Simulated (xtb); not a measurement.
**A workflow on CH2S (methanethial)**

Aim: a geometry optimisation (singlet CH2S, GFN2-xTB), then a structure relaxation (singlet CHBrF−, GFN2-xTB) of CH2S and its partners. 

The calculation is run with xtb 6.7.1 later snapshot.

**What was measured.**

From NIST CCCBDB, for the gas: dipole moment 1.65 D.

How close the calculation comes is told below.

**1. The structure to begin with**

CH2S has 4 atoms, charge 0, and is taken as a singlet. SMILES: `C=S`. The coordinates come from a GFN2-xTB relaxation. The run starts from this shape.

Bond lengths: C1–S2 1.605 Å, C1–H3 1.082 Å, C1–H4 1.082 Å. Angles: S2–C1–H3 121.6°, S2–C1–H4 121.6°, H3–C1–H4 116.8°.

**2. A geometry optimisation at GFN2-xTB (run 1)**

geom.xyz reads:

```xyz
4
start
C     -0.10346000    -0.03652000    -0.04317000
S      1.30635000     0.45534000     0.54639000
H     -0.96682000    -0.17518000     0.59404000
H     -0.23606000    -0.24364000    -1.09726000
```

Run with:

```bash
$ xtb geom.xyz --opt tight | tee geom.out
```

The log of the run:

```text
* xtb version 6.7.1
[...]
          :  # basis functions                  16          :
[...]
          :  # electrons                        12          :
[...]
          :  Hamiltonian                  GFN2-xTB          :
[...]
          :  net charge                          0          :
          :  unpaired electrons                  0          :
[...]
   *** convergence criteria satisfied after 11 iterations ***
[...]
   *** GEOMETRY OPTIMIZATION CONVERGED AFTER 1 ITERATIONS ***
[...]
   *** convergence criteria satisfied after 3 iterations ***
[...]
         ::                     SUMMARY                     ::
         :::::::::::::::::::::::::::::::::::::::::::::::::::::
         :: total energy              -6.349849102506 Eh    ::
         :: gradient norm              0.000309288553 Eh/a0 ::
         :: HOMO-LUMO gap              1.239398876182 eV    ::
         ::.................................................::
         :: SCC energy                -6.416758577816 Eh    ::
         :: -> isotropic ES            0.002358974538 Eh    ::
         :: -> anisotropic ES         -0.000128871649 Eh    ::
         :: -> anisotropic XC          0.007803602552 Eh    ::
         :: -> dispersion             -0.001162716852 Eh    ::
         :: repulsion energy           0.066909475310 Eh    ::
         :: add. restraining           0.000000000000 Eh    ::
         :: total charge               0.000000000000 e     ::
         :::::::::::::::::::::::::::::::::::::::::::::::::::::
[...]
         6        2.0000           -0.3713627             -10.1053 (HOMO)
         7                         -0.3258156              -8.8659 (LUMO)
[...]
     #   Z          covCN         q      C6AA      α(0)
     1   6          2.827     0.013    27.713     8.626
     2  16          0.977    -0.143   145.135    20.376
     3   1          0.926     0.065     2.139     2.287
     4   1          0.926     0.065     2.140     2.287
[...]
     #   Z sym  total        # sym  WBO       # sym  WBO       # sym  WBO
 ---------------------------------------------------------------------------
     1   6      3.957 --     2      2.005     3      0.976     4      0.976
     2  16      2.040 --     1      2.005
     3   1      0.996 --     1      0.976
     4   1      0.996 --     1      0.976
 ---------------------------------------------------------------------------
[...]
molecular dipole:
                 x           y           z       tot (Debye)
 q only:       -0.505      -0.176      -0.211
   full:       -0.762      -0.266      -0.319       2.206
molecular quadrupole (traceless):
[...]
          | TOTAL ENERGY               -6.349849102506 Eh   |
          | GRADIENT NORM               0.000309288553 Eh/α |
          | HOMO-LUMO GAP               1.239398876182 eV   |
           -------------------------------------------------
[...]
```

Standard error:

```text
normal termination of xtb
```

It also wrote xtbopt.xyz:

```text
4
 energy: -6.349849102506 gnorm: 0.000309288553 xtb: 6.7.1
C           -0.10346000000000       -0.03652000000000       -0.04317000000000
S            1.30635000000000        0.45534000000000        0.54639000000000
H           -0.96682000000000       -0.17518000000000        0.59404000000000
H           -0.23606000000000       -0.24364000000000       -1.09726000000000
```

It took 0.022 s on 1 thread of Arm Neoverse V1, shared host.

**3. CHBrF−: a structure relaxation at GFN2-xTB (run 2)**

struc.xyz reads:

```xyz
4

F     -0.295210    -1.007570     0.862400
C      0.332130    -0.350030    -0.242080
Br    -1.077140     1.006110    -0.900600
H      1.040210     0.351480     0.280280
```

Run with:

```bash
$ xtb struc.xyz --opt tight -c -1 | tee out.txt
```

The log of the run, cut to the lines that bear on the results:

```text
* xtb version 6.7.1
[...]
          :  # basis functions                  19          :
[...]
          :  # electrons                        20          :
[...]
          :  Hamiltonian                  GFN2-xTB          :
[...]
          :  net charge                         -1          :
          :  unpaired electrons                  0          :
[...]
   *** convergence criteria satisfied after 13 iterations ***
[...]
   *** GEOMETRY OPTIMIZATION CONVERGED AFTER 7 ITERATIONS ***
[...]
   *** convergence criteria satisfied after 3 iterations ***
[...]
         ::                     SUMMARY                     ::
         :::::::::::::::::::::::::::::::::::::::::::::::::::::
         :: total energy             -11.627711332952 Eh    ::
         :: gradient norm              0.000018028388 Eh/a0 ::
         :: HOMO-LUMO gap              4.074962169369 eV    ::
         ::.................................................::
         :: SCC energy               -11.647220729021 Eh    ::
         :: -> isotropic ES            0.146160239955 Eh    ::
         :: -> anisotropic ES         -0.010338578602 Eh    ::
         :: -> anisotropic XC         -0.007412782112 Eh    ::
         :: -> dispersion             -0.001843024036 Eh    ::
         :: repulsion energy           0.019509396069 Eh    ::
         :: add. restraining           0.000000000000 Eh    ::
         :: total charge              -1.000000000000 e     ::
         :::::::::::::::::::::::::::::::::::::::::::::::::::::
[...]
        10        2.0000           -0.1327925              -3.6135 (HOMO)
        11                          0.0169596               0.4615 (LUMO)
[...]
molecular dipole:
                 x           y           z       tot (Debye)
 q only:        0.961      -0.245       0.223
   full:        1.326      -0.386       0.943       4.251
molecular quadrupole (traceless):
[...]
          | TOTAL ENERGY              -11.627711332952 Eh   |
          | GRADIENT NORM               0.000018028388 Eh/α |
          | HOMO-LUMO GAP               4.074962169369 eV   |
           -------------------------------------------------
[...]
```

Standard error:

```text
normal termination of xtb
```

Run time: 0.03 s. Hardware: 1 thread of Arm Neoverse V1, shared host.

The path in brief:

| step | energy from the first frame kept (eV) |
| --- | --- |
| 0 | 0.0000 |
| 1 | 0.0001 |
| 2 | 0.0000 |
| 3 | 0.0001 |
| 4 | 0.0000 |
| 5 | 0.0000 |
| 6 | 0.0000 |

After the run. Bond lengths: F1–C2 1.429 Å, C2–Br3 2.064 Å, C2–H4 1.126 Å. Angles: F1–C2–Br3 104.5°, F1–C2–H4 101.8°, Br3–C2–H4 99.7°.

**4. Outcome**

| quantity | value |
| --- | --- |
| run 1, GFN2-xTB: total energy at the end | -6.34985 Eh |
| run 1, GFN2-xTB: dipole moment | 2.21 D |
| run 1, GFN2-xTB: HOMO energy | -10.11 eV |
| run 1, GFN2-xTB: LUMO energy | -8.87 eV |
| run 1, GFN2-xTB: HOMO–LUMO gap | 1.24 eV |
| run 1, GFN2-xTB: dispersion energy | -3.05 kJ/mol |
| run 1, GFN2-xTB: mean polarisability (D4 model) | 33.6 bohr³ |
| CHBrF−: total energy at the end | -11.62771 Eh |
| CHBrF−: HOMO energy | -3.61 eV |
| CHBrF−: LUMO energy | 0.46 eV |
| CHBrF−: HOMO–LUMO gap | 4.08 eV |
| CHBrF−: dispersion energy | -4.84 kJ/mol |
| CHBrF−: mean polarisability (D4 model) | 39.5 bohr³ |

**Reading.** Mulliken charges (run 1, GFN2-xTB) run from -0.14 on S2 to +0.07 on H3. The measured dipole moment is 1.65 D (NIST CCCBDB); the computed value is 0.56 D (34 %) too high. The optimisation (CHBrF−) took 7 steps and changed the energy by -0.000 eV.
